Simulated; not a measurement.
# LaP: band gap under strain

Aim: follow the gap of the known phase of LaP with 2 atoms a cell through these states: no strain; +4.9 % strain along z alone; -5.8 % strain along y alone. The table at the end shows which levels were run.

The runs shown are made with an electronic-structure code. PAW datasets, plane waves. Computed at 0 K without zero-point motion; spin polarisation is off.

## Step 1: The system as given

The unstrained cell was relaxed with r2SCAN; in each strained cell the atoms were relaxed again with r2SCAN. Names of k-points are those of the unstrained zone, where strain can split equivalent points. First state: no strain.

Space group Fm-3m (No. 225), cubic; a = 6.075 Å in the conventional setting, 28.02 Å³ an atom. La has 6 P at 3.04 Å; P has 6 La at 3.04 Å.

The structure in full:

```
La P
1.0
     0.00000    3.03744    3.03744
     3.03744    0.00000    3.03744
     3.03744    3.03744    0.00000
La P
1 1
Direct
  0.00000 0.00000 0.00000
  0.50000 0.50000 0.50000
```

## Step 2: No strain: PBE

input.yaml

```yaml
crystal:
  lattice:
    - [0.0, 3.0374387734, 3.0374387734]
    - [3.0374387734, 0.0, 3.0374387734]
    - [3.0374387734, 3.0374387734, 0.0]
  atoms:
    - { symbol: La, position: [0.0, 0.0, 0.0] }
    - { symbol: P, position: [0.5, 0.5, 0.5] }
kpoints:
  mp_grid: { grid: [8, 8, 8] }
  band_path:
    path:
      - [0.0, 0.0, 0.0]
      - [0.5, 0.0, 0.5]
      - [0.625, 0.25, 0.625]
      - [0.375, 0.375, 0.75]
      - [0.5, 0.5, 0.5]
      - [0.5, 0.25, 0.75]
      - [0.0, 0.5, 0.5]
    npoints: 1
hamiltonian:
  xc: pbe
scf:
  occupations: { method: fermi_dirac, width: 0.02 }
  n_extra_bands: 4
output:
  forces: true
  stress: true
  eigenvalues: true
  write_density: true
  write_potential: true
  elf: true
  volumetric_format: npy
```

Started as:

```sh
$ dft run input.yaml --threads 4 --pin off --max-ram 4608MiB --backend cpu --events-out ev --progress --plain --runs-dir out
```

Log:

```text
Warning: RAYON_NUM_THREADS=4 ignored (pool sized by the plan → 4); use --threads N
scf.n_extra_bands = 4 over 8 filled bands (N_el = 16.0): the run solves 12 bands
Engine: dft, aarch64-unknown-linux-gnu
Pseudopotentials: kind: paw
Pseudopotential: La, paw, valence charge 11, recommended cutoff 420 eV (normal), La.paw
Pseudopotential: P, paw, valence charge 5, recommended cutoff 420 eV (normal), P.paw
Functional definition: PBE
  parameter kappa = 0.804
  parameter beta = 0.06672455060314922
  exchange = pbe_x(kappa = kappa, mu = beta*pi^2/3)
  correlation = pbe_c(beta = beta)
Crystal: 2 atoms, lattice volume = 56.047 Å³
Basis set: ecut = 420 eV, 1067 PW (Γ), exchange–correlation on 60×60×60 points (8 copies of the dense FFT grid, shifted against one another)
Bands: 12, of which v1, the nominal top of the filled ones, is band 8 counted from 1 (7 counted from 0)
Symmetry: 48 space group operations
Space group: Fm-3m (ITA 225), of the structure as read, at distance tolerance 3.8e-5 Å
k-points: 29 of 512
Non-local potential: La, projectors of the file, l = 0: 3, l = 1: 2, l = 2: 2, l = 3: 3
Non-local potential: P, projectors of the file, l = 0: 2, l = 1: 2, l = 2: 2
PAW form: soft (Blöchl's): semilocal exchange-correlation on the pseudo side does not see the compensation charge
PAW one-centre angular grid: La, 590 points (default); XC on 64 Gauss nodes
PAW one-centre angular grid: P, 110 points (default); XC on 64 Gauss nodes
Initial density: superposition of atomic densities (neutral atoms: chi_scale 0, normalization atom), corrected by the library's trained network
Initial wavefunctions: pseudopotential atomic-orbital guess
Functional: x = pbe(κ = 0.804, μ = 0.2195149727645171), c = pbe(β = 0.06672455060314922)
SCF iter   1: F=—  HF=-7008.957150 eV  |F-HF|=—  |Δ(HF+E_count)|=         —  Δρ=9.63e-4  dr2=1.09e-3  ethr=1.77e-3  ⟨swp⟩=5.2  Hψ=1883  notcnv=0
preconditioner: auto → none  [insulator: Δε(μ)=0.099 eV  Ē_g=10.890 eV  σ=0.020 eV  W_gap=0.85  n_scr=14 (ndim 8)  ℏωp=18.6 eV  f_vac=0.000  D(μ)=0.09/eV (n_scr^D=0)  ε∞_Penn≈3.9]
SCF iter   2: F=—  HF=-7008.956317 eV  |F-HF|=—  |Δ(HF+E_count)|=   8.33e-4  Δρ=5.97e-4  dr2=3.75e-4  ethr=6.78e-6  ⟨swp⟩=3.1  Hψ=1056  notcnv=0
SCF iter   3: F=—  HF=-7008.956232 eV  |F-HF|=—  |Δ(HF+E_count)|=   8.59e-5  Δρ=2.15e-4  dr2=6.71e-6  ethr=2.34e-6  ⟨swp⟩=2.0  Hψ=580  notcnv=0
SCF iter   4: F=—  HF=-7008.956253 eV  |F-HF|=—  |Δ(HF+E_count)|=   2.14e-5  Δρ=6.15e-5  dr2=7.92e-7  ethr=4.20e-8  ⟨swp⟩=2.0  Hψ=578  notcnv=0
SCF iter   5: F=—  HF=-7008.956256 eV  |F-HF|=—  |Δ(HF+E_count)|=   2.51e-6  Δρ=1.74e-5  dr2=1.07e-7  ethr=4.95e-9  ⟨swp⟩=2.0  Hψ=561  notcnv=0
SCF iter   6: F=-7008.956256 eV  HF=-7008.956256 eV  |F-HF|=7.25e-9  |Δ(HF+E_count)|=   2.55e-8  Δρ=8.83e-6  dr2=2.35e-8  ethr=6.25e-10  ⟨swp⟩=8.8  Hψ=2378  notcnv=0
SCF 1 converged in 6 iterations: F = -7008.956256 eV  dr2 = 2.35e-8
NSCF: frozen V_eff on 7 k-points
SCF converged after 6 iterations
Free energy (F): -7008.956256 eV
Harris-Foulkes:  -7008.956256 eV  (|F-HF|=7.25e-9)
Internal energy: -7008.956130 eV  (E = F + TS)
E sigma→0 (E₀):  -7008.956193 eV
Entropy (-TS):   -0.000125 eV (-0.063 meV/atom)
Fermi energy:    8.721762 eV
--- Per-component energies (eV) ---
  E_band       = -42.549762
  E_kinetic    = 260.505169
  E_local      = -400.882778  (includes V_loc(G=0)·N_el)
  E_nonlocal   = 129.744644
  E_hartree    = 123.874133
  E_xc         = -200.719036
  E_vxc        = -208.097449  (∫ρ·V_xc dr)
  E_paw        = -5986.062611  (= ΣΔE_a)
  E_vpaw       = -71.569846  (= ΣTr[D̂ρ^β])
  E_aug_tail   = 0.000003  (compensation charges beyond the density's cutoff)
  E_ewald      = -935.415654
  E_smearing   = -0.000125  (= −TS)
  E_closure    = 0.000000  (closes the sum)
  Σ components = -7008.956256   (vs F -7008.956256, Δ=0.00e0)
--- Forces (eV/Å), atoms counted from 1 ---
  atom   1  La    -0.00000000     0.00000000     0.00000000
  atom   2  P      0.00000000    -0.00000000    -0.00000000
  max |Σ_I F_I| component: 6.18e-30 eV/Å
--- Stress (GPa, compression-positive) ---
       -0.747372       0.000000       0.000000
        0.000000      -0.747372       0.000000
       -0.000000       0.000000      -0.747372
  P = ⅓ Tr σ = -0.7474 GPa (-7.474 kbar)
--- Band table (eV; the first three rows and the last of 29) ---
  k-point 0: bands = ["-23.1513", "-6.6729", "-6.6729", "-6.6729", "-0.4213", "8.7761", "8.7761", "8.7761", "10.4922", "10.4922", "10.4922", "11.2278"]
  k-point 1: bands = ["-23.1451", "-6.7747", "-6.6799", "-6.6799", "-0.2274", "8.1180", "8.3685", "8.3685", "10.4763", "10.6846", "10.6846", "11.4152"]
  k-point 2: bands = ["-23.1300", "-7.0037", "-6.6965", "-6.6965", "0.2471", "6.9813", "7.7088", "7.7088", "10.5881", "11.0684", "11.0684", "11.5699"]
  k-point 28: bands = ["-23.0950", "-6.9923", "-6.9923", "-6.9010", "0.3276", "7.0626", "7.7055", "7.7055", "10.8613", "10.8613", "11.5398", "11.5398"]
```

Run time: 0.76 s. Hardware: 4 threads of Arm Neoverse V1, shared host; peak memory 0.34 GiB.

PBE: no gap; the band counted as the lowest empty one dips 0.11 eV below the top of the last filled one.

Band energies at the special points (eV, zero at the top of v, the last band that the electrons fill by count):

| point | v−1 | v | c | c+1 |
| --- | --- | --- | --- | --- |
| Γ | 0.00 | 0.00 | 1.72 | 1.72 |
| X | -0.22 | -0.22 | -0.11 | 2.70 |
| U | -1.09 | -0.99 | 1.30 | 2.63 |
| K | -1.09 | -0.99 | 1.30 | 2.63 |
| L | -1.70 | -1.70 | 2.32 | 2.58 |
| W | -1.07 | -1.07 | 2.09 | 2.09 |

Axes a, b and c in the maps are those of this run's conventional cell (a, b, c = 6.075, 6.075, 6.075 Å).

Density in a lattice plane of the grid's cell (edges 6.07 and 6.07 Å, at 0.000 of the third edge), which holds La and P.

Ten even steps from ' ' (0.03 e/Å³) to '@' (1.64 e/Å³):
```
%%@@@@##--......::----::..::----::......--##@@@@
@@@@%%++::..  ....::--==--==--::....  ..::++%%@@
**++==::..      ....::------::....      ..::==++
::::..              ..........              ..::
....                  ......                  ..
......              ..::::::..              ....
----::....      ..::==++**++==::..      ....::--
--==--::....  ..::++%%@@@@@@%%++::..  ....::--==
..::----::......--##@@@@%%@@@@##--......::----::
  ..--==::....::==%%@@%%%%%%@@%%==::....::==--..
..::----::......--##@@@@%%@@@@##--......::----::
--==--::....  ..::++%%@@@@@@%%++::..  ....::--==
----::....      ..::==++**++==::..      ....::--
......              ..::::::..              ....
....                  ......                  ..
::::..              ..........              ..::
**++==::..      ....::------::....      ..::==++
@@@@%%++::..  ....::--==--==--::....  ..::++%%@@
%%@@@@##--......::----::..::----::......--##@@@@
%%%%@@%%==::....::==--..  ..--==::....::==%%@@%%
```
Columns run along the first of these edges and rows up along the second, over one cell in 24 and 20 even steps from the bottom left corner. Atoms in the plane (fractional): La at (0.00, 0.00), La at (0.50, 0.50), P at (0.00, 0.50), P at (0.50, 0.00).

ELF in the same plane.

Values, 12 rows by 12 columns:
```
0.57 0.81 0.58 0.21 0.79 0.76 0.40 0.76 0.79 0.21 0.58 0.81
0.74 0.58 0.14 0.15 0.65 0.79 0.81 0.79 0.65 0.15 0.14 0.58
0.25 0.21 0.15 0.10 0.15 0.21 0.25 0.21 0.15 0.10 0.15 0.21
0.81 0.79 0.65 0.15 0.14 0.58 0.74 0.58 0.14 0.15 0.65 0.79
0.40 0.76 0.79 0.21 0.58 0.81 0.57 0.81 0.58 0.21 0.79 0.76
0.02 0.40 0.81 0.25 0.74 0.57 0.02 0.57 0.74 0.25 0.81 0.40
0.40 0.76 0.79 0.21 0.58 0.81 0.57 0.81 0.58 0.21 0.79 0.76
0.81 0.79 0.65 0.15 0.14 0.58 0.74 0.58 0.14 0.15 0.65 0.79
0.25 0.21 0.15 0.10 0.15 0.21 0.25 0.21 0.15 0.10 0.15 0.21
0.74 0.58 0.14 0.15 0.65 0.79 0.81 0.79 0.65 0.15 0.14 0.58
0.57 0.81 0.58 0.21 0.79 0.76 0.40 0.76 0.79 0.21 0.58 0.81
0.02 0.57 0.74 0.25 0.81 0.40 0.02 0.40 0.81 0.25 0.74 0.57
```
Columns run along the first of these edges and rows up along the second, over one cell in 12 and 12 even steps from the bottom left corner. Atoms in the plane (fractional): La at (0.00, 0.00), La at (0.50, 0.50), P at (0.00, 0.50), P at (0.50, 0.00).

Both are smooth fields of the valence electrons: close to the nuclei they are not physical.

Maxima of ELF outside the ion cores: 0.84 in the shell around P, 0.9 Å from P.

## Step 3: No strain: r2SCAN

input.yaml, as its differences from that of step 2:

```diff
@@ -21,3 +21,3 @@
 hamiltonian:
-  xc: pbe
+  xc: r2scan
 scf:
@@ -29,5 +29 @@
   eigenvalues: true
-  write_density: true
-  write_potential: true
-  elf: true
-  volumetric_format: npy
```

Started as:

```sh
$ dft run input.yaml --threads 4 --pin off --max-ram 4608MiB --backend cpu --events-out ev --progress --plain --runs-dir out
```

Log, shortened:

```text
Warning: RAYON_NUM_THREADS=4 ignored (pool sized by the plan → 4); use --threads N
scf.n_extra_bands = 4 over 8 filled bands (N_el = 16.0): the run solves 12 bands
[...]
[... 1 set-up line as earlier in the session ...]
Pseudopotential: La, paw, valence charge 11, recommended cutoff 500 eV (meta_gga), La.paw
Pseudopotential: P, paw, valence charge 5, recommended cutoff 500 eV (meta_gga), P.paw
Functional definition: r2SCAN
[...]
Crystal: 2 atoms, lattice volume = 56.047 Å³
Basis set: ecut = 500 eV, 1411 PW (Γ), exchange–correlation on 128×128×128 points (64 copies of the dense FFT grid, shifted against one another)
Bands: 12, of which v1, the nominal top of the filled ones, is band 8 counted from 1 (7 counted from 0)
[... 2 set-up lines as earlier in the session ...]
k-points: 29 of 512
[...]
SCF iter   1: F=—  HF=-7027.458570 eV  |F-HF|=—  |Δ(HF+E_count)|=         —  Δρ=7.80e-3  dr2=6.44e-2  dr2_τ=7.54e-3  ethr=1.77e-3  ⟨swp⟩=5.4  Hψ=1963  notcnv=0
[...]
SCF iter   6: F=-7027.486318 eV  HF=-7027.486318 eV  |F-HF|=1.77e-9  |Δ(HF+E_count)|=   1.17e-7  Δρ=6.30e-6  dr2=2.39e-8  dr2_τ=1.90e-9  ethr=6.25e-10  ⟨swp⟩=5.6  Hψ=2257  notcnv=0
[...]
NSCF: frozen V_eff on 7 k-points
SCF converged after 6 iterations
Free energy (F): -7027.486318 eV
[...]
E sigma→0 (E₀):  -7027.486264 eV
Entropy (-TS):   -0.000108 eV (-0.054 meV/atom)
Fermi energy:    8.785900 eV
[...]
--- Forces (eV/Å), atoms counted from 1 ---
  atom   1  La    -0.00000000    -0.00000000     0.00000000
  atom   2  P      0.00000000    -0.00000000    -0.00000000
[...]
--- Stress (GPa, compression-positive) ---
       -0.088960       0.000000       0.000000
        0.000000      -0.088960       0.000000
       -0.000000       0.000000      -0.088960
  P = ⅓ Tr σ = -0.0890 GPa (-0.890 kbar)
--- Band table (eV; the first three rows and the last of 29) ---
  k-point 0: bands = ["-24.2572", "-7.3499", "-7.3499", "-7.3499", "-0.8660", "8.7312", "8.7312", "8.7312", "10.7039", "10.7039", "10.7039", "11.4872"]
[...]
```

Wall time 1.7 s (4 threads of Arm Neoverse V1, shared host); peak memory 0.48 GiB.

Gap with r2SCAN: 0.11 eV, valence top at Γ, conduction bottom at X. Least direct gap: 0.36 eV.

Stress along x, y, z: -0.09, -0.09, -0.09 GPa (compression positive).

## Step 4: No strain: HSE06

input.yaml, as its differences from that of step 3:

```diff
@@ -9,3 +9,3 @@
 kpoints:
-  mp_grid: { grid: [8, 8, 8] }
+  mp_grid: { grid: [6, 6, 6] }
   band_path:
@@ -21,3 +21,3 @@
 hamiltonian:
-  xc: r2scan
+  xc: hse06
 scf:
```

Started as:

```sh
$ dft run input.yaml --threads 4 --pin off --max-ram 4608MiB --backend cpu --events-out ev --progress --plain --runs-dir out
```

Log, shortened:

```text
Warning: output.stress: scf.convergence.dr2_threshold = 1e-7 eV (the SCF's general default) is looser than the 2e-10 eV advised for a printed stress (1e-10 eV for each atom of the cell: 2). What an SCF threshold leaves in a stress goes as its square root, and in the free energy as the [...]
Warning: output.stress: scf.exx.energy_threshold = 1e-6 eV is looser than the 2e-8 eV advised for a stress under a hybrid functional (1e-8 eV for each atom of the cell: 2). Every SCF of the exchange loop can meet its threshold on dr2 while the loop round them stops early: no threshold on [...]
Warning: RAYON_NUM_THREADS=4 ignored (pool sized by the plan → 4); use --threads N
scf.n_extra_bands = 4 over 8 filled bands (N_el = 16.0): the run solves 12 bands
[...]
[... 3 set-up lines as earlier in the session ...]
Functional definition: HSE06
[...]
Crystal: 2 atoms, lattice volume = 56.047 Å³
Basis set: ecut = 420 eV, 1067 PW (Γ), exchange–correlation on 60×60×60 points (8 copies of the dense FFT grid, shifted against one another)
[...]
hybrid outer 2: dexx = +8.115e-7 eV, tail = 1.93e-8 eV, Δε = 3.39e-3 eV (about 1.10e-4 eV left of the loop's levels)
NSCF: frozen V_eff on 7 k-points
hybrid SCF converged: 2 outer / 11 inner (+8 warm-up), last move |dexx| = 8.12e-7 eV, tail = 1.93e-8 eV
Stability not checked: this state was not tested for a lower state beside it, because the functional holds exact exchange (a hybrid, or Hartree-Fock), whose exchange loop this test does not read (fock_operator; see scf.lower_state_search)
Free energy (F): -7014.203123 eV
Frozen-core exchange: fock
[...]
E sigma→0 (E₀):  -7014.203069 eV
Entropy (-TS):   -0.000109 eV (-0.055 meV/atom)
Fermi energy:    8.706107 eV
[...]
--- Forces (eV/Å), atoms counted from 1 ---
  atom   1  La    -0.00000000     0.00000000     0.00000000
  atom   2  P      0.00000000    -0.00000000     0.00000000
[...]
--- Stress (GPa, compression-positive) ---
       -0.926305      -0.000000      -0.000000
       -0.000000      -0.926305      -0.000000
        0.000000      -0.000000      -0.926305
  P = ⅓ Tr σ = -0.9263 GPa (-9.263 kbar)
--- Band table (eV; the first three rows and the last of 16) ---
  k-point 0: bands = ["-25.9796", "-8.3540", "-8.3540", "-8.3540", "-1.8359", "8.6284", "8.6284", "8.6284", "10.8049", "10.8049", "10.8049", "11.5860"]
[...]
```

It took 49 s on 4 threads of Arm Neoverse V1, shared host; peak memory 1.6 GiB.

Gap with HSE06: 0.16 eV, valence top at Γ, conduction bottom at X. Least direct gap: 0.53 eV.

## Step 5: +4.9 % strain along z alone: PBE

It is tetragonal, I4/mmm (No. 139); conventional cell a = 4.296 Å, c = 6.370 Å, 29.39 Å³ an atom. Near La stand 6 P at 3.04–3.19 Å; near P stand 6 La at 3.04–3.19 Å.

input.yaml, as its differences from that of step 4:

```diff
@@ -2,4 +2,4 @@
   lattice:
-    - [0.0, 3.0374387734, 3.0374387734]
-    - [3.0374387734, 0.0, 3.0374387734]
+    - [0.0, 3.0374387734, 3.1850582977]
+    - [3.0374387734, 0.0, 3.1850582977]
     - [3.0374387734, 3.0374387734, 0.0]
@@ -9,3 +9,3 @@
 kpoints:
-  mp_grid: { grid: [6, 6, 6] }
+  mp_grid: { grid: [8, 8, 8] }
   band_path:
@@ -18,6 +18,6 @@
       - [0.5, 0.25, 0.75]
-      - [0.0, 0.5, 0.5]
+      - [0.5, 0.5, 0.0]
     npoints: 1
 hamiltonian:
-  xc: hse06
+  xc: pbe
 scf:
```

Started as:

```sh
$ dft run input.yaml --threads 4 --pin off --max-ram 4608MiB --backend cpu --events-out ev --progress --plain --runs-dir out
```

Log:

```text
Warning: RAYON_NUM_THREADS=4 ignored (pool sized by the plan → 4); use --threads N
scf.n_extra_bands = 4 over 8 filled bands (N_el = 16.0): the run solves 12 bands
[... 9 set-up lines as earlier in the session ...]
Crystal: 2 atoms, lattice volume = 58.771 Å³
Basis set: ecut = 420 eV, 1147 PW (Γ), exchange–correlation on 60×60×60 points (8 copies of the dense FFT grid, shifted against one another)
Bands: 12, of which v1, the nominal top of the filled ones, is band 8 counted from 1 (7 counted from 0)
Symmetry: 16 space group operations
Space group: I4/mmm (ITA 139), of the structure as read, at distance tolerance 3.9e-5 Å
k-points: 59 of 512
[... 8 set-up lines as earlier in the session ...]
SCF iter   1: F=—  HF=-7008.892320 eV  |F-HF|=—  |Δ(HF+E_count)|=         —  Δρ=9.30e-4  dr2=1.05e-3  ethr=1.77e-3  ⟨swp⟩=5.2  Hψ=3847  notcnv=0
preconditioner: auto → Kerker (q_TF=auto, 2.196 Å⁻¹)  [metal: Δε(μ)=0.027 eV  Ē_g=10.799 eV  σ=0.020 eV  W_gap=0.29  n_scr=14 (ndim 8)  ℏωp=18.1 eV  f_vac=0.000  D(μ)=0.22/eV (n_scr^D=0)]
SCF iter   2: F=—  HF=-7008.891432 eV  |F-HF|=—  |Δ(HF+E_count)|=   8.88e-4  Δρ=3.72e-4  dr2=9.34e-5  ethr=6.58e-6  ⟨swp⟩=2.9  Hψ=2054  notcnv=0
SCF iter   3: F=—  HF=-7008.891472 eV  |F-HF|=—  |Δ(HF+E_count)|=   4.05e-5  Δρ=1.41e-4  dr2=8.64e-6  ethr=5.84e-7  ⟨swp⟩=2.2  Hψ=968  notcnv=0
SCF iter   4: F=—  HF=-7008.891482 eV  |F-HF|=—  |Δ(HF+E_count)|=   1.04e-5  Δρ=2.97e-5  dr2=5.10e-7  ethr=5.40e-8  ⟨swp⟩=2.8  Hψ=1208  notcnv=0
iter 5 did not close the SCF: its close was put off for the readings that it lacked (scf_convergence_deferred on its scf_iter line)
SCF iter   5: F=-7008.891483 eV  HF=-7008.891483 eV  |F-HF|=2.41e-8  |Δ(HF+E_count)|=   3.44e-7  Δρ=8.06e-6  dr2=4.63e-8  ethr=3.19e-9  ⟨swp⟩=2.1  Hψ=910  notcnv=0
SCF iter   6: F=-7008.891483 eV  HF=-7008.891483 eV  |F-HF|=4.37e-11  |Δ(HF+E_count)|=   2.76e-8  Δρ=1.71e-6  dr2=2.39e-9  ethr=2.89e-10  ⟨swp⟩=4.3  Hψ=3602  notcnv=0
SCF 1 converged in 6 iterations: F = -7008.891483 eV  dr2 = 2.39e-9
NSCF: frozen V_eff on 7 k-points
SCF converged after 6 iterations
Free energy (F): -7008.891483 eV
Harris-Foulkes:  -7008.891483 eV  (|F-HF|=4.37e-11)
Internal energy: -7008.891232 eV  (E = F + TS)
E sigma→0 (E₀):  -7008.891357 eV
Entropy (-TS):   -0.000251 eV (-0.125 meV/atom)
Fermi energy:    8.246623 eV
--- Per-component energies (eV) ---
  E_band       = -51.912772
  E_kinetic    = 258.756745
  E_local      = -420.593365  (includes V_loc(G=0)·N_el)
  E_nonlocal   = 129.678380
  E_hartree    = 129.491439
  E_xc         = -199.971813
  E_vxc        = -207.100118  (∫ρ·V_xc dr)
  E_paw        = -5986.083458  (= ΣΔE_a)
  E_vpaw       = -71.636611  (= ΣTr[D̂ρ^β])
  E_aug_tail   = 0.000003  (compensation charges beyond the density's cutoff)
  E_ewald      = -920.169164
  E_smearing   = -0.000251  (= −TS)
  E_closure    = 0.000000  (closes the sum)
  Σ components = -7008.891483   (vs F -7008.891483, Δ=0.00e0)
--- Forces (eV/Å), atoms counted from 1 ---
  atom   1  La    -0.00000000    -0.00000000    -0.00000000
  atom   2  P      0.00000000    -0.00000000     0.00000000
  max |Σ_I F_I| component: 2.37e-30 eV/Å
--- Stress (GPa, compression-positive) ---
       -1.954108       0.000000       0.000000
        0.000000      -1.954108       0.000000
        0.000000       0.000000      -6.268601
  P = ⅓ Tr σ = -3.3923 GPa (-33.923 kbar)
--- Band table (eV; the first three rows and the last of 59) ---
  k-point 0: bands = ["-23.8516", "-7.3846", "-7.3731", "-7.3731", "-0.8541", "8.1687", "8.2792", "8.2792", "9.7275", "10.0919", "10.0919", "10.4773"]
  k-point 1: bands = ["-23.8467", "-7.4597", "-7.3897", "-7.3765", "-0.6822", "7.5938", "7.8364", "7.8941", "9.8636", "10.1066", "10.2400", "10.6911"]
  k-point 2: bands = ["-23.8348", "-7.6489", "-7.4101", "-7.3845", "-0.2575", "6.5061", "7.2164", "7.2530", "10.0136", "10.4097", "10.5080", "10.8253"]
  k-point 58: bands = ["-23.8126", "-7.7500", "-7.5015", "-7.5015", "-0.4833", "6.9761", "8.0603", "8.0603", "8.2371", "10.7934", "10.8311", "10.8427"]
```

Run time: 1.1 s. Hardware: 4 threads of Arm Neoverse V1, shared host; peak memory 0.37 GiB.

At the PBE level the bands overlap by 0.04 eV: a metal or semimetal.

Near the gap, in eV above the top of the last filled band v; c is the band after it:

| point | v−1 | v | c | c+1 |
| --- | --- | --- | --- | --- |
| Γ | 0.00 | 0.00 | 1.45 | 1.81 |
| X | -0.40 | -0.25 | -0.04 | 2.47 |
| U | -1.05 | -0.99 | 1.26 | 2.39 |
| K | -1.35 | -1.00 | 1.30 | 2.46 |
| L | -1.65 | -1.65 | 2.17 | 2.38 |
| W | -1.30 | -1.05 | 2.01 | 2.05 |

(Continued in part 2 of 2.)
